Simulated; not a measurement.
# C11H14HfO: a spread of methods and bases

How do the results and run time of C11H14HfO respond when the settings are drawn wide?

Program: an electronic-structure code, Gaussian basis. Level of theory: the settings change from run to run. These are calculated values, not measurements.

### 1 The geometry

The structure was relaxed beforehand with PBE0-D4 in a triple-zeta def2 set. Hf takes a core potential in def2 sets; no spin-orbit term is included.

SMILES `[CH3][Hf]12345678([OH])([C@H]9[C@@H]1[C@@H]2[C@@H]3[C@H]94)[C@H]1[C@@H]5[C@@H]6[C@@H]7[C@H]18`, 27 atoms, charge 0, spin multiplicity 1.

Atoms are counted from 1 here; the program's logs count them from 0.

Bond lengths: C1–Hf2 2.271 Å, C1–H14 1.095 Å, C1–H15 1.095 Å, C1–H16 1.096 Å, Hf2–O3 1.974 Å, Hf2–C4 2.548 Å, Hf2–C5 2.532 Å, Hf2–C6 2.529 Å, Hf2–C7 2.534 Å, Hf2–C8 2.550 Å, Hf2–C9 2.550 Å, Hf2–C10 2.518 Å, Hf2–C11 2.530 Å, Hf2–C12 2.547 Å, Hf2–C13 2.554 Å, O3–H17 0.955 Å, C4–C5 1.411 Å, C4–C8 1.409 Å and more. Angles: Hf2–C1–H14 114.7°, Hf2–C1–H15 109.7°, Hf2–C1–H16 110.6°, H14–C1–H15 107.2°, H14–C1–H16 107.1°, H15–C1–H16 107.2°, C1–Hf2–O3 98.0°, C1–Hf2–C4 76.2°, C1–Hf2–C5 91.5°, C1–Hf2–C6 123.7°, C1–Hf2–C7 127.8°, C1–Hf2–C8 96.9°, C1–Hf2–C9 117.3°, C1–Hf2–C10 130.6°, C1–Hf2–C11 102.8°, C1–Hf2–C12 77.0°, C1–Hf2–C13 85.6°, O3–Hf2–C4 113.1° and more.

As a file:

```xyz
27

C    -1.5041   -1.7866    0.1203
Hf   -0.2107    0.0684    0.3324
O    -0.9454    0.7234    2.0439
C    -1.7037    0.5929   -1.6640
C    -2.0244    1.5301   -0.6596
C    -0.9056    2.3645   -0.4681
C     0.1117    1.9386   -1.3468
C    -0.3847    0.8437   -2.0903
C     1.9332   -0.1518    1.6946
C     2.2932    0.3185    0.4154
C     2.0398   -0.7189   -0.5146
C     1.5026   -1.8110    0.1892
C     1.4313   -1.4583    1.5555
H    -1.3688   -2.3343   -0.8187
H    -2.5616   -1.5082    0.1839
H    -1.3040   -2.4909    0.9354
H    -0.6879    0.4638    2.9267
H    -2.3508   -0.1874   -2.0324
H    -2.9468    1.5734   -0.1004
H    -0.8281    3.1600    0.2578
H     1.0901    2.3836   -1.4482
H     0.1504    0.2955   -2.8516
H     2.0003    0.4127    2.6129
H     2.7210    1.2844    0.1935
H     2.2260   -0.6764   -1.5771
H     1.1853   -2.7496   -0.2377
H     1.0415   -2.0801    2.3479
```

### 2 revPBE/ANO-RCC-VTZP

Set apart from the defaults: a grid of angular degree 47.

in.yaml reads:

```yaml
crystal:
  periodic: [false, false, false]
  atoms:
    - {symbol: C, position_ang: [-1.504087, -1.786621, 0.120342]}
    - {symbol: Hf, position_ang: [-0.210695, 0.068363, 0.332402]}
    - {symbol: O, position_ang: [-0.945445, 0.723374, 2.043929]}
    - {symbol: C, position_ang: [-1.703710, 0.592940, -1.663987]}
    - {symbol: C, position_ang: [-2.024376, 1.530134, -0.659576]}
    - {symbol: C, position_ang: [-0.905552, 2.364529, -0.468050]}
    - {symbol: C, position_ang: [0.111683, 1.938598, -1.346812]}
    - {symbol: C, position_ang: [-0.384681, 0.843736, -2.090334]}
    - {symbol: C, position_ang: [1.933236, -0.151822, 1.694650]}
    - {symbol: C, position_ang: [2.293204, 0.318498, 0.415378]}
    - {symbol: C, position_ang: [2.039844, -0.718947, -0.514601]}
    - {symbol: C, position_ang: [1.502630, -1.811015, 0.189248]}
    - {symbol: C, position_ang: [1.431274, -1.458296, 1.555518]}
    - {symbol: H, position_ang: [-1.368796, -2.334282, -0.818724]}
    - {symbol: H, position_ang: [-2.561571, -1.508196, 0.183941]}
    - {symbol: H, position_ang: [-1.304033, -2.490895, 0.935401]}
    - {symbol: H, position_ang: [-0.687931, 0.463832, 2.926670]}
    - {symbol: H, position_ang: [-2.350782, -0.187394, -2.032434]}
    - {symbol: H, position_ang: [-2.946819, 1.573403, -0.100445]}
    - {symbol: H, position_ang: [-0.828099, 3.160008, 0.257825]}
    - {symbol: H, position_ang: [1.090058, 2.383587, -1.448223]}
    - {symbol: H, position_ang: [0.150398, 0.295510, -2.851587]}
    - {symbol: H, position_ang: [2.000331, 0.412696, 2.612873]}
    - {symbol: H, position_ang: [2.721035, 1.284390, 0.193493]}
    - {symbol: H, position_ang: [2.225997, -0.676440, -1.577097]}
    - {symbol: H, position_ang: [1.185332, -2.749573, -0.237748]}
    - {symbol: H, position_ang: [1.041527, -2.080109, 2.347930]}
basis:
  gaussian: {orbitals: ANO-RCC-VTZP, final_grid: {core_spheres: 20, valence_spheres: 16, degree: 47}}
hamiltonian: {xc: {name: revPBE}}
output: {forces: true}
```

On the command line:

```sh
dft run in.yaml --threads 11 --pin off --events-out ev --progress --plain --max-ram 174080MiB --backend cuda --devices 0, --max-vram 75GiB
```

The log of the run, cut to the lines that bear on the results:

```text
Functional definition: revPBE
  name "revPBE"
  cite "Zhang & Yang, Phys. Rev. Lett. 80, 890 (1998) doi:10.1103/PhysRevLett.80.890"
  cite "Perdew, Burke & Ernzerhof, Phys. Rev. Lett. 77, 3865 (1996) doi:10.1103/PhysRevLett.77.3865"
[...]
4270 factors; their error is unknown
[...]
mean field -424057.60192631 eV, -15583.8294342258 hartree, gradient 2.3e-5 eV, S^2 0.000000; 0 other end points of the search recorded, 0 dependent functions left out
[...]
reference -424057.60205807 eV, -15583.8294390677 hartree; 80, 80 occupied and 580, 580 virtual orbitals, 4270 factors
Total energy: -424057.60205807 eV, -15583.8294390677 hartree
Relativity: scalar
Atom 0 at    -1.504087    -1.786621     0.120342 Å, force     0.061447     0.118995     0.043454 eV/Å
Atom 1 at    -0.210695     0.068363     0.332402 Å, force     0.136238    -0.023639    -0.095573 eV/Å
Atom 2 at    -0.945445     0.723374     2.043929 Å, force    -0.262169     0.187277    -0.283831 eV/Å
Atom 3 at    -1.703710     0.592940    -1.663987 Å, force    -0.318398    -0.358919    -0.194813 eV/Å
Atom 4 at    -2.024376     1.530134    -0.659576 Å, force    -0.474391     0.071254     0.228597 eV/Å
Atom 5 at    -0.905552     2.364529    -0.468050 Å, force     0.002819     0.415368     0.316862 eV/Å
Atom 6 at     0.111683     1.938598    -1.346812 Å, force     0.452832     0.213529    -0.073619 eV/Å
[...]
Atom 11 at     1.502630    -1.811015     0.189248 Å, force    -0.131068    -0.468508    -0.183030 eV/Å
Atom 12 at     1.431274    -1.458296     1.555518 Å, force    -0.136107    -0.329086     0.391836 eV/Å
Atom 13 at    -1.368796    -2.334282    -0.818724 Å, force     0.018486    -0.117198    -0.183441 eV/Å
Atom 14 at    -2.561571    -1.508196     0.183941 Å, force    -0.217144     0.041881     0.015218 eV/Å
Atom 15 at    -1.304033    -2.490895     0.935401 Å, force     0.028148    -0.144818     0.158640 eV/Å
Atom 16 at    -0.687931     0.463832     2.926670 Å, force     0.153020    -0.142431     0.435957 eV/Å
Atom 17 at    -2.350782    -0.187394    -2.032434 Å, force    -0.142148    -0.144018    -0.098236 eV/Å
Atom 18 at    -2.946819     1.573403    -0.100445 Å, force    -0.205572     0.021282     0.106374 eV/Å
Atom 19 at    -0.828099     3.160008     0.257825 Å, force     0.014316     0.184938     0.144861 eV/Å
Atom 20 at     1.090058     2.383587    -1.448223 Å, force     0.196735     0.107945    -0.032711 eV/Å
Atom 21 at     0.150398     0.295510    -2.851587 Å, force     0.105602    -0.108883    -0.172681 eV/Å
Atom 22 at     2.000331     0.412696     2.612873 Å, force     0.031608     0.118611     0.201630 eV/Å
Atom 23 at     2.721035     1.284390     0.193493 Å, force     0.107190     0.198993    -0.039060 eV/Å
Atom 24 at     2.225997    -0.676440    -1.577097 Å, force     0.057726    -0.001510    -0.218538 eV/Å
Atom 25 at     1.185332    -2.749573    -0.237748 Å, force    -0.039858    -0.205016    -0.088179 eV/Å
Atom 26 at     1.041527    -2.080109     2.347930 Å, force    -0.067707    -0.138361     0.174585 eV/Å
Dipole moment:     0.383506     0.075994    -0.004119 e Å
```

Wall time 15 s (1 × H100 with 11 threads of AMD EPYC 7R13, shared host); peak host memory 2.3 GiB.

Largest force 0.531 eV/Å, dipole 1.88 D.

### 3 B97/def2-SVP

This run has relativity set to scalar.

in.yaml: that of step 2 with these lines changed.

```diff
@@ -31,4 +31,4 @@
 basis:
-  gaussian: {orbitals: ANO-RCC-VTZP, final_grid: {core_spheres: 20, valence_spheres: 16, degree: 47}}
-hamiltonian: {xc: {name: revPBE}}
+  gaussian: {orbitals: def2-SVP}
+hamiltonian: {xc: {name: B97}, pseudopotentials: {relativity: scalar}}
 output: {forces: true}
```

On the command line:

```sh
dft run in.yaml --threads 11 --pin off --events-out ev --progress --plain --max-ram 174080MiB --backend cpu
```

The log of the run, cut to the lines that bear on the results:

```text
Functional definition: B97
  name "B97"
  cite "Becke, J. Chem. Phys. 107, 8554 (1997) doi:10.1063/1.475007"
[...]
      + integral(e_c_pw_opposite_spin*poly(b97_u_opposite, cos0, cos1, cos2))
2776 factors; integrals over basis functions are off by at most 1.5e-3 eV
[...]
mean field -14982.89236895 eV, -550.6111387898 hartree, gradient 4.1e-5 eV, S^2 0.000000; 0 other end points of the search recorded, 0 dependent functions left out
[...]
reference -14982.89242049 eV, -550.6111406839 hartree; 50, 50 occupied and 220, 220 virtual orbitals, 2776 factors
Total energy: -14982.89242049 eV, -550.6111406839 hartree
Relativity: scalar
Atom 0 at    -1.504087    -1.786621     0.120342 Å, force     0.135198     0.192058     0.025828 eV/Å
Atom 1 at    -0.210695     0.068363     0.332402 Å, force    -0.092748    -0.063080    -0.041413 eV/Å
[...]
Atom 17 at    -2.350782    -0.187394    -2.032434 Å, force    -0.251280    -0.255431    -0.168168 eV/Å
Atom 18 at    -2.946819     1.573403    -0.100445 Å, force    -0.352901     0.031862     0.190174 eV/Å
Atom 19 at    -0.828099     3.160008     0.257825 Å, force     0.018245     0.316855     0.245594 eV/Å
Atom 20 at     1.090058     2.383587    -1.448223 Å, force     0.346908     0.187585    -0.057901 eV/Å
Atom 21 at     0.150398     0.295510    -2.851587 Å, force     0.185910    -0.186805    -0.304679 eV/Å
Atom 22 at     2.000331     0.412696     2.612873 Å, force     0.064170     0.197459     0.346202 eV/Å
Atom 23 at     2.721035     1.284390     0.193493 Å, force     0.185208     0.349287    -0.070937 eV/Å
Atom 24 at     2.225997    -0.676440    -1.577097 Å, force     0.101670    -0.000429    -0.388360 eV/Å
Atom 25 at     1.185332    -2.749573    -0.237748 Å, force    -0.074768    -0.362891    -0.152028 eV/Å
Atom 26 at     1.041527    -2.080109     2.347930 Å, force    -0.121929    -0.242910     0.299429 eV/Å
Dipole moment:     0.375229     0.050368     0.022137 e Å
```

Run time: 8.5 s. Hardware: 11 threads of AMD EPYC 7R13, shared host.

Largest force 0.404 eV/Å, dipole 1.82 D.

### 4 B97/def2-TZVP

This run has high accuracy.

in.yaml: that of step 3 with these lines changed.

```diff
@@ -31,4 +31,4 @@
 basis:
-  gaussian: {orbitals: def2-SVP}
-hamiltonian: {xc: {name: B97}, pseudopotentials: {relativity: scalar}}
-output: {forces: true}
+  gaussian: {orbitals: def2-TZVP}
+hamiltonian: {xc: {name: B97}}
+accuracy: high
```

On the command line:

```sh
dft run in.yaml --threads 11 --pin off --events-out ev --progress --plain --max-ram 174080MiB --backend cuda --devices 0, --max-vram 75GiB
```

The log of the run, cut to the lines that bear on the results:

```text
Functional definition: B97
  name "B97"
  cite "Becke, J. Chem. Phys. 107, 8554 (1997) doi:10.1063/1.475007"
[...]
      + integral(e_c_pw_opposite_spin*poly(b97_u_opposite, cos0, cos1, cos2))
9386 factors; integrals over basis functions are off by at most 7.3e-6 eV
[...]
mean field -14992.65486584 eV, -550.9699039331 hartree, gradient 8.5e-8 eV, S^2 0.000000; 0 other end points of the search recorded, 0 dependent functions left out
reference -14992.65486938 eV, -550.9699040631 hartree; 50, 50 occupied and 446, 446 virtual orbitals, 9386 factors
Total energy: -14992.65486938 eV, -550.9699040631 hartree
```

It took 13 s on 1 × H100 with 11 threads of AMD EPYC 7R13, shared host; peak host memory 2.8 GiB.

### 5 BHLYP/def2-TZVP

Options: finite nuclei, relativity set to scalar, high accuracy.

in.yaml: that of step 4 with these lines changed.

```diff
@@ -31,4 +31,4 @@
 basis:
-  gaussian: {orbitals: def2-TZVP}
-hamiltonian: {xc: {name: B97}}
+  gaussian: {orbitals: def2-TZVP, nuclear_model: gaussian}
+hamiltonian: {xc: {name: BHLYP}, pseudopotentials: {relativity: scalar}}
 accuracy: high
```

Same command.

The log of the run:

```text
Functional definition: BHLYP
  name "BHLYP"
  cite "Becke, J. Chem. Phys. 98, 1372 (1993) doi:10.1063/1.464304"
  cite "Becke, Phys. Rev. A 38, 3098 (1988) doi:10.1103/PhysRevA.38.3098"
  cite "Lee, Yang & Parr, Phys. Rev. B 37, 785 (1988) doi:10.1103/PhysRevB.37.785"
  parameter a = 0.5
  exchange = (1 - a)*b88_x + a*exact_x
  correlation = lyp_c
9398 factors; integrals over basis functions are off by at most 7.3e-6 eV
mean field evaluation 1: about -14968.8099 eV, gradient 1.0e2 eV
mean field evaluation 2: about -14964.8202 eV, gradient 1.1e2 eV
mean field evaluation 4: about -14990.9565 eV, gradient 7.0e0 eV
mean field evaluation 8: about -14991.4145 eV, gradient 4.9e-1 eV
mean field evaluation 16: about -14991.4151 eV, gradient 1.1e-4 eV
mean field -14991.41511541 eV, -550.9243439452 hartree, gradient 4.7e-8 eV, S^2 0.000000; 0 other end points of the search recorded, 0 dependent functions left out
reference -14991.41515855 eV, -550.9243455304 hartree; 50, 50 occupied and 446, 446 virtual orbitals, 9398 factors
Total energy: -14991.41515855 eV, -550.9243455304 hartree
Relativity: scalar
```

Run time: 11 s. Hardware: 1 × H100 with 11 threads of AMD EPYC 7R13, shared host; peak host memory 2.4 GiB.

### 6 r2SCAN/def2-SVP

Options: charge -1, multiplicity 2, D4 dispersion.

in.yaml: that of step 5 with these lines changed.

```diff
@@ -31,4 +31,6 @@
 basis:
-  gaussian: {orbitals: def2-TZVP, nuclear_model: gaussian}
-hamiltonian: {xc: {name: BHLYP}, pseudopotentials: {relativity: scalar}}
-accuracy: high
+  gaussian: {orbitals: def2-SVP}
+total_charge: -1
+magnetization: {spin_polarized: true, initial_magnetization: 1}
+hamiltonian: {xc: {name: r2SCAN}, dispersion: d4}
+output: {forces: true}
```

On the command line:

```sh
dft run in.yaml --threads 11 --pin off --events-out ev --progress --plain --max-ram 174080MiB --backend cpu
```

The log of the run, cut to the lines that bear on the results:

```text
Functional definition: r2SCAN
  name "r2SCAN"
  cite "Furness, Kaplan, Ning, Perdew & Sun, J. Phys. Chem. Lett. 11, 8208 (2020) doi:10.1021/acs.jpclett.0c02405"
  cite "Furness, Kaplan, Ning, Perdew & Sun, J. Phys. Chem. Lett. 11, 9248 (2020) doi:10.1021/acs.jpclett.0c03077"
  parent r2scan
[...]
3007 factors; their error is unknown
[...]
mean field -14973.81240201 eV, -550.2774561593 hartree, gradient 1.5e-5 eV, S^2 0.754812; 6 other end points of the search recorded, 0 dependent functions left out
[...]
reference -14973.81244210 eV, -550.2774576325 hartree; 51, 50 occupied and 219, 220 virtual orbitals, 3007 factors
Total energy: -14974.08143151 eV, -550.2873428111 hartree
Atom 0 at    -1.504087    -1.786621     0.120342 Å, force    -0.081507    -0.015395     0.041408 eV/Å
Atom 1 at    -0.210695     0.068363     0.332402 Å, force     1.681964     0.232750    -1.512198 eV/Å
[...]
Atom 17 at    -2.350782    -0.187394    -2.032434 Å, force    -0.233081    -0.339731    -0.132771 eV/Å
Atom 18 at    -2.946819     1.573403    -0.100445 Å, force    -0.353551    -0.020933     0.216463 eV/Å
Atom 19 at    -0.828099     3.160008     0.257825 Å, force     0.022011     0.307308     0.254746 eV/Å
Atom 20 at     1.090058     2.383587    -1.448223 Å, force     0.382685     0.163051    -0.070041 eV/Å
Atom 21 at     0.150398     0.295510    -2.851587 Å, force     0.188892    -0.239236    -0.300122 eV/Å
Atom 22 at     2.000331     0.412696     2.612873 Å, force     0.051889     0.231569     0.336891 eV/Å
Atom 23 at     2.721035     1.284390     0.193493 Å, force     0.145942     0.382836    -0.123985 eV/Å
Atom 24 at     2.225997    -0.676440    -1.577097 Å, force     0.022331     0.033366    -0.434958 eV/Å
Atom 25 at     1.185332    -2.749573    -0.237748 Å, force    -0.108128    -0.362695    -0.201446 eV/Å
Atom 26 at     1.041527    -2.080109     2.347930 Å, force    -0.136543    -0.263766     0.295263 eV/Å
Dipole moment:     0.290240     0.066154     0.002393 e Å
```

Wall time 20 s (11 threads of AMD EPYC 7R13, shared host).

Largest force 2.274 eV/Å, ⟨S²⟩ 0.755.

### 7 B3LYP/def2-TZVPD

This run has charge -1, multiplicity 2, coordinates scaled by 0.92, a point charge of 2.00 e beside it, high accuracy.

in.yaml reads:

```yaml
crystal:
  periodic: [false, false, false]
  atoms:
    - {symbol: C, position_ang: [-1.383760, -1.643691, 0.110715]}
    - {symbol: Hf, position_ang: [-0.193839, 0.062894, 0.305810]}
    - {symbol: O, position_ang: [-0.869809, 0.665504, 1.880415]}
    - {symbol: C, position_ang: [-1.567413, 0.545504, -1.530868]}
    - {symbol: C, position_ang: [-1.862426, 1.407723, -0.606810]}
    - {symbol: C, position_ang: [-0.833108, 2.175366, -0.430606]}
    - {symbol: C, position_ang: [0.102748, 1.783510, -1.239067]}
    - {symbol: C, position_ang: [-0.353907, 0.776238, -1.923107]}
    - {symbol: C, position_ang: [1.778577, -0.139676, 1.559078]}
    - {symbol: C, position_ang: [2.109748, 0.293018, 0.382148]}
    - {symbol: C, position_ang: [1.876656, -0.661432, -0.473433]}
    - {symbol: C, position_ang: [1.382420, -1.666133, 0.174108]}
    - {symbol: C, position_ang: [1.316772, -1.341633, 1.431077]}
    - {symbol: H, position_ang: [-1.259293, -2.147540, -0.753226]}
    - {symbol: H, position_ang: [-2.356645, -1.387540, 0.169226]}
    - {symbol: H, position_ang: [-1.199710, -2.291623, 0.860569]}
    - {symbol: H, position_ang: [-0.632897, 0.426726, 2.692536]}
    - {symbol: H, position_ang: [-2.162720, -0.172402, -1.869840]}
    - {symbol: H, position_ang: [-2.711073, 1.447531, -0.092410]}
    - {symbol: H, position_ang: [-0.761851, 2.907208, 0.237199]}
    - {symbol: H, position_ang: [1.002853, 2.192900, -1.332365]}
    - {symbol: H, position_ang: [0.138366, 0.271870, -2.623460]}
    - {symbol: H, position_ang: [1.840304, 0.379680, 2.403843]}
    - {symbol: H, position_ang: [2.503353, 1.181639, 0.178014]}
    - {symbol: H, position_ang: [2.047917, -0.622325, -1.450930]}
    - {symbol: H, position_ang: [1.090506, -2.529607, -0.218728]}
    - {symbol: H, position_ang: [0.958205, -1.913700, 2.160095]}
basis:
  gaussian: {orbitals: def2-TZVPD, point_charges: [{charge: 2.00, position_ang: [5.864, -0.095, -0.433]}]}
total_charge: -1
magnetization: {spin_polarized: true, initial_magnetization: 1}
hamiltonian: {xc: {name: B3LYP}}
accuracy: high
output: {forces: true}
```

On the command line:

```sh
dft run in.yaml --threads 11 --pin off --events-out ev --progress --plain --max-ram 174080MiB --backend cuda --devices 0, --max-vram 75GiB
```

The log of the run, cut to the lines that bear on the results:

```text
Functional definition: B3LYP
  name "B3LYP"
  cite "Stephens, Devlin, Chabalowski & Frisch, J. Phys. Chem. 98, 11623 (1994) doi:10.1021/j100096a001"
  cite "Becke, Phys. Rev. A 38, 3098 (1988) doi:10.1103/PhysRevA.38.3098"
  cite "Lee, Yang & Parr, Phys. Rev. B 37, 785 (1988) doi:10.1103/PhysRevB.37.785"
  cite "Vosko, Wilk & Nusair, Can. J. Phys. 58, 1200 (1980) doi:10.1139/p80-159"
[...]
9791 factors; integrals over basis functions are off by at most 2.0e-6 eV
[...]
mean field -15006.45673197 eV, -551.4771131582 hartree, gradient 7.2e-8 eV, S^2 0.752853; 10 other end points of the search recorded, 0 dependent functions left out
[...]
reference -15006.45679335 eV, -551.4771154137 hartree; 51, 50 occupied and 565, 566 virtual orbitals, 9791 factors
Total energy: -15006.45679335 eV, -551.4771154137 hartree
[...]
Atom 17 at    -2.162720    -0.172402    -1.869840 Å, force    -2.449115    -2.658075    -1.464155 eV/Å
Atom 18 at    -2.711073     1.447531    -0.092410 Å, force    -3.403217     0.240295     2.165009 eV/Å
Atom 19 at    -0.761851     2.907208     0.237199 Å, force     0.307845     2.883564     2.674438 eV/Å
Atom 20 at     1.002853     2.192900    -1.332365 Å, force     3.657747     1.630191    -1.076050 eV/Å
Atom 21 at     0.138366     0.271870    -2.623460 Å, force     1.931285    -2.294266    -2.733897 eV/Å
Atom 22 at     1.840304     0.379680     2.403843 Å, force     0.286533     1.248435     3.815007 eV/Å
Atom 23 at     2.503353     1.181639     0.178014 Å, force     2.715481     1.905524    -1.396121 eV/Å
Atom 24 at     2.047917    -0.622325    -1.450930 Å, force     0.755086    -0.696869    -3.293257 eV/Å
Atom 25 at     1.090506    -2.529607    -0.218728 Å, force    -0.669855    -3.895406    -1.039187 eV/Å
Atom 26 at     0.958205    -1.913700     2.160095 Å, force    -1.358213    -2.313055     2.907794 eV/Å
Dipole moment:    -7.886032     0.154477     0.743311 e Å
```

Run time: 42 s. Hardware: 1 × H100 with 11 threads of AMD EPYC 7R13, shared host; peak host memory 2.8 GiB.

Largest force 7.019 eV/Å, ⟨S²⟩ 0.753.

[end of part 1 of 2]
